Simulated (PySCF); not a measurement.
**SVWN5/def2-TZVPP (core potential) run of PbS (SMILES [S][Pb])**

What is the energy change on altering one bond length of PbS at SVWN5/def2-TZVPP (core potential)? 

Program for the calculation: PySCF 2.14.0.

1 further run of the same task is left out (set aside as unsound or not needed). Runs told in other sessions of the task aren't counted.

### Step 1. Starting point

PbS: 2 atoms, total charge 0, spin state singlet. As SMILES, `[S][Pb]`. Geometry: the measured bond length.

Bond lengths: S1–Pb2 2.287 Å.

### Step 2. A single-point energy at SVWN5/def2-TZVPP (core potential)

input.py reads:

```python
from pyscf import gto, dft

mol = gto.M(
    atom='''
S      0.000000     0.000000     0.000000
Pb     0.000000     0.000000     4.321545
''',
    unit='bohr',
    charge=0,
    spin=0,
    verbose=4,
    ecp={'Pb': 'def2-svp'},
    basis='def2-tzvpp',
    max_memory=1860,
)

myscf = dft.RKS(mol, xc='svwn')
myscf.grids.level = 5
myscf.conv_tol = 1e-10
myscf.kernel()
if not myscf.converged:
    myscf = myscf.newton().run(myscf.mo_coeff, myscf.mo_occ)

etot = myscf.e_tot
print('E(%s) = %.9f' % ('SVWN5', etot))
```

Run with:

```
$ OMP_NUM_THREADS=1 python input.py
```

The program printed:

```text
PySCF version 2.14.0

[INPUT] num. atoms = 2
[INPUT] num. electrons = 38
[INPUT] charge = 0
[INPUT] spin (= nelec alpha-beta = 2S) = 0
[INPUT] symmetry False subgroup None
[INPUT] Mole.unit = bohr
[INPUT] Symbol           X                Y                Z      unit          X                Y                Z       unit  Magmom
[INPUT]  1 S      0.000000000000   0.000000000000   0.000000000000 AA    0.000000000000   0.000000000000   0.000000000000 Bohr   0.0
[INPUT]  2 Pb     0.000000000000   0.000000000000   2.286863129965 AA    0.000000000000   0.000000000000   4.321545000000 Bohr   0.0

nuclear repulsion = 81.4523509531892
number of shells = 30
number of NR pGTOs = 154
number of NR cGTOs = 92
basis = def2-tzvpp
ecp = {'Pb': 'def2-svp'}

******** <class 'pyscf.dft.rks.RKS'> ********
method = RKS
initial guess = minao
damping factor = 0
level_shift factor = 0
DIIS = <class 'pyscf.scf.diis.CDIIS'>
diis_start_cycle = 1
diis_space = 8
diis_damp = 0
SCF conv_tol = 1e-10
SCF conv_tol_grad = None
SCF max_cycles = 50
direct_scf = True
direct_scf_tol = 1e-13
XC library pyscf.dft.libxc version 7.0.0
    S. Lehtola, C. Steigemann, M. J.T. Oliveira, and M. A.L. Marques.,  SoftwareX 7, 1–5 (2018)
XC functionals = svwn
    P. A. M. Dirac.,  Math. Proc. Cambridge Philos. Soc. 26, 376 (1930)
    F. Bloch.,  Z. Phys. 57, 545 (1929)
    S. H. Vosko, L. Wilk, and M. Nusair.,  Can. J. Phys. 58, 1200 (1980)
radial grids:
    Treutler-Ahlrichs [JCP 102, 346 (1995); DOI:10.1063/1.469408] (M4) radial grids

becke partition: Becke, JCP 88, 2547 (1988); DOI:10.1063/1.454033
pruning grids: <function nwchem_prune>
grids dens level: 5
symmetrized grids: False
atomic radii adjust function: <function treutler_atomic_radii_adjust>
small_rho_cutoff = 0
Set gradient conv threshold to 1e-05
Initial guess from minao.
tot grids = 92104
init E= -557.642717633896
  HOMO = -0.672430638751704  LUMO = -0.539608980534208  gap/eV = 3.61426
cycle= 1 E= -586.886773123401  delta_E= -29.2  |g|= 3.04  |ddm|= 10.6
  HOMO = -0.13807611546918  LUMO = -0.00842146644400868  gap/eV = 3.52808
cycle= 2 E= -525.832880930152  delta_E= 61.1  |g|= 11.4  |ddm|= 17.3
  HOMO = -0.185499723747498  LUMO = -0.0128660119000461  gap/eV = 4.69760
cycle= 3 E= -588.674036052584  delta_E= -62.8  |g|= 1.65  |ddm|= 15.1
  HOMO = -0.182178900355355  LUMO = -0.0743985909343724  gap/eV = 2.93285
cycle= 4 E= -589.470556127526  delta_E= -0.797  |g|= 0.474  |ddm|= 1.98
  HOMO = -0.251287343344196  LUMO = -0.120920861978416  gap/eV = 3.54745
cycle= 5 E= -589.453329026017  delta_E= 0.0172  |g|= 0.397  |ddm|= 0.928
  HOMO = -0.217240875395668  LUMO = -0.120499518407809  gap/eV = 2.63247
cycle= 6 E= -589.484783919139  delta_E= -0.0315  |g|= 0.262  |ddm|= 0.63
  HOMO = -0.230167274347433  LUMO = -0.123175956680144  gap/eV = 2.91138
cycle= 7 E= -589.509540807317  delta_E= -0.0248  |g|= 0.0388  |ddm|= 0.222
  HOMO = -0.229680934247095  LUMO = -0.121547905021309  gap/eV = 2.94245
cycle= 8 E= -589.51009508328  delta_E= -0.000554  |g|= 0.00437  |ddm|= 0.0484
  HOMO = -0.229309471576729  LUMO = -0.121159168900134  gap/eV = 2.94292
cycle= 9 E= -589.51009843346  delta_E= -3.35e-06  |g|= 0.000847  |ddm|= 0.00799
  HOMO = -0.22942371041784  LUMO = -0.121243792007869  gap/eV = 2.94373
cycle= 10 E= -589.510098612311  delta_E= -1.79e-07  |g|= 0.0004  |ddm|= 0.00098
  HOMO = -0.229434538960586  LUMO = -0.121241007264397  gap/eV = 2.94410
cycle= 11 E= -589.510098673857  delta_E= -6.15e-08  |g|= 4.54e-05  |ddm|= 0.000375
  HOMO = -0.229435139709103  LUMO = -0.121239746910534  gap/eV = 2.94415
cycle= 12 E= -589.510098674738  delta_E= -8.81e-10  |g|= 1.21e-06  |ddm|= 5.41e-05
  HOMO = -0.229435056172927  LUMO = -0.121239662252421  gap/eV = 2.94415
cycle= 13 E= -589.510098674738  delta_E= 3.41e-13  |g|= 4.21e-07  |ddm|= 1.42e-06
  HOMO = -0.229435168849648  LUMO = -0.121239642467731  gap/eV = 2.94415
Extra cycle  E= -589.510098674737  delta_E= 1.02e-12  |g|= 2.2e-06  |ddm|= 2.68e-06
converged SCF energy = -589.510098674737
E(SVWN5) = -589.510098675
```

It took 5.7 s on 1 thread of Arm Neoverse V1, shared host; peak memory 0.29 GiB.

### Step 3. The distorted shape at the same level

job.py reads:

```python
from pyscf import gto, dft

mol = gto.M(
    atom=[
    ('S', (0.000000, 0.000000, -0.343037)),
    ('Pb', (0.000000, 0.000000, 2.286863)),
],
    basis='def2-tzvpp',
    max_memory=1860,
    verbose=4,
    ecp={'Pb': 'def2-svp'},
)

calc0 = dft.RKS(mol)
calc0.xc = 'svwn'
calc0.grids.level = 5
calc0.conv_tol = 1e-10
calc0.kernel()
if not calc0.converged:
    calc0 = calc0.newton().run(calc0.mo_coeff, calc0.mo_occ)

e_tot = calc0.e_tot
print('E = %.10f Eh' % e_tot)
```

Run with:

```
$ OMP_NUM_THREADS=1 python job.py
```

The program printed:

```text
PySCF version 2.14.0

[INPUT] num. atoms = 2
[INPUT] num. electrons = 38
[INPUT] charge = 0
[INPUT] spin (= nelec alpha-beta = 2S) = 0
[INPUT] symmetry False subgroup None
[INPUT] Mole.unit = angstrom
[INPUT] Symbol           X                Y                Z      unit          X                Y                Z       unit  Magmom
[INPUT]  1 S      0.000000000000   0.000000000000  -0.343037000000 AA    0.000000000000   0.000000000000  -0.648245980592 Bohr   0.0
[INPUT]  2 Pb     0.000000000000   0.000000000000   2.286863000000 AA    0.000000000000   0.000000000000   4.321544754401 Bohr   0.0

nuclear repulsion = 70.8279319532454
number of shells = 30
number of NR pGTOs = 154
number of NR cGTOs = 92
basis = def2-tzvpp
ecp = {'Pb': 'def2-svp'}

******** <class 'pyscf.dft.rks.RKS'> ********
method = RKS
initial guess = minao
damping factor = 0
level_shift factor = 0
DIIS = <class 'pyscf.scf.diis.CDIIS'>
diis_start_cycle = 1
diis_space = 8
diis_damp = 0
SCF conv_tol = 1e-10
SCF conv_tol_grad = None
SCF max_cycles = 50
direct_scf = True
direct_scf_tol = 1e-13
XC library pyscf.dft.libxc version 7.0.0
    S. Lehtola, C. Steigemann, M. J.T. Oliveira, and M. A.L. Marques.,  SoftwareX 7, 1–5 (2018)
XC functionals = svwn
    P. A. M. Dirac.,  Math. Proc. Cambridge Philos. Soc. 26, 376 (1930)
    F. Bloch.,  Z. Phys. 57, 545 (1929)
    S. H. Vosko, L. Wilk, and M. Nusair.,  Can. J. Phys. 58, 1200 (1980)
radial grids:
    Treutler-Ahlrichs [JCP 102, 346 (1995); DOI:10.1063/1.469408] (M4) radial grids

becke partition: Becke, JCP 88, 2547 (1988); DOI:10.1063/1.454033
pruning grids: <function nwchem_prune>
grids dens level: 5
symmetrized grids: False
atomic radii adjust function: <function treutler_atomic_radii_adjust>
small_rho_cutoff = 0
Set gradient conv threshold to 1e-05
Initial guess from minao.
tot grids = 92104
init E= -557.526351990895
  HOMO = -0.649204852782593  LUMO = -0.510442646655563  gap/eV = 3.77591
cycle= 1 E= -585.403940320833  delta_E= -27.9  |g|= 3.26  |ddm|= 10.5
  HOMO = -0.328737525396193  LUMO = -0.146440394286712  gap/eV = 4.96056
cycle= 2 E= -513.467582044365  delta_E= 71.9  |g|= 11.2  |ddm|= 13.3
  HOMO = -0.129394822792122  LUMO = 0.00425624532667254  gap/eV = 3.63683
cycle= 3 E= -587.534189821989  delta_E= -74.1  |g|= 2.54  |ddm|= 10.1
  HOMO = -0.201621356712436  LUMO = -0.0383052446383789  gap/eV = 4.44406
cycle= 4 E= -589.094186745128  delta_E= -1.56  |g|= 0.989  |ddm|= 2.87
  HOMO = -0.201347874289406  LUMO = -0.131042715516391  gap/eV = 1.91310
cycle= 5 E= -589.432851292322  delta_E= -0.339  |g|= 0.467  |ddm|= 1.85
  HOMO = -0.213429983851147  LUMO = -0.142913373595422  gap/eV = 1.91885
cycle= 6 E= -589.472322704721  delta_E= -0.0395  |g|= 0.198  |ddm|= 0.532
  HOMO = -0.202568189259191  LUMO = -0.13976554150062  gap/eV = 1.70895
cycle= 7 E= -589.461700854423  delta_E= 0.0106  |g|= 0.23  |ddm|= 0.348
  HOMO = -0.21007764161836  LUMO = -0.141221087514535  gap/eV = 1.87368
cycle= 8 E= -589.481944281549  delta_E= -0.0202  |g|= 0.0178  |ddm|= 0.202
  HOMO = -0.208205665860546  LUMO = -0.140248406808739  gap/eV = 1.84921
cycle= 9 E= -589.481754671621  delta_E= 0.00019  |g|= 0.0267  |ddm|= 0.0251
  HOMO = -0.209016555783485  LUMO = -0.140584644514844  gap/eV = 1.86213
cycle= 10 E= -589.48195006051  delta_E= -0.000195  |g|= 0.0135  |ddm|= 0.0124
  HOMO = -0.20933220557477  LUMO = -0.140558146300684  gap/eV = 1.87144
cycle= 11 E= -589.482023419914  delta_E= -7.34e-05  |g|= 0.00235  |ddm|= 0.0108
  HOMO = -0.209396763530821  LUMO = -0.140528666597612  gap/eV = 1.87400
cycle= 12 E= -589.482025722148  delta_E= -2.3e-06  |g|= 0.000294  |ddm|= 0.00268
  HOMO = -0.20939110204616  LUMO = -0.140533147852966  gap/eV = 1.87372
cycle= 13 E= -589.482025760001  delta_E= -3.79e-08  |g|= 1.98e-05  |ddm|= 0.000295
  HOMO = -0.209390404050383  LUMO = -0.140533048226445  gap/eV = 1.87370
cycle= 14 E= -589.482025760167  delta_E= -1.66e-10  |g|= 2.95e-07  |ddm|= 1.92e-05
  HOMO = -0.209390401751856  LUMO = -0.140533059800206  gap/eV = 1.87370
cycle= 15 E= -589.482025760167  delta_E= 3.41e-13  |g|= 9.59e-08  |ddm|= 4.99e-07
  HOMO = -0.209390395824449  LUMO = -0.140533068541847  gap/eV = 1.87370
Extra cycle  E= -589.482025760168  delta_E= -1.36e-12  |g|= 4.52e-07  |ddm|= 5.01e-07
converged SCF energy = -589.482025760168
E = -589.4820257602 Eh
```

Run time: 6.6 s. Hardware: 1 thread of Arm Neoverse V1, shared host; peak memory 0.29 GiB.

### Step 4. Summary of results

Level: SVWN5/def2-TZVPP (core potential).

```
                                                          quantity          value
                                         first shape: total energy  -589.51010 Eh
                                        first shape: dipole moment         3.61 D
                                          first shape: HOMO energy       -6.24 eV
                                          first shape: LUMO energy       -3.30 eV
                                        first shape: HOMO–LUMO gap        2.94 eV
                                     distorted shape: total energy  -589.48203 Eh
                                    distorted shape: dipole moment         4.91 D
                                      distorted shape: HOMO energy       -5.70 eV
                                      distorted shape: LUMO energy       -3.82 eV
                                    distorted shape: HOMO–LUMO gap        1.87 eV
energy change with the S1–Pb2 bond stretched from 2.287 to 2.630 Å       0.764 eV
```

With the S1–Pb2 bond stretched from 2.287 to 2.630 Å the energy rises by 0.76 eV (73.7 kJ/mol). The first shape isn't relaxed at this level, so the change isn't measured from a minimum.
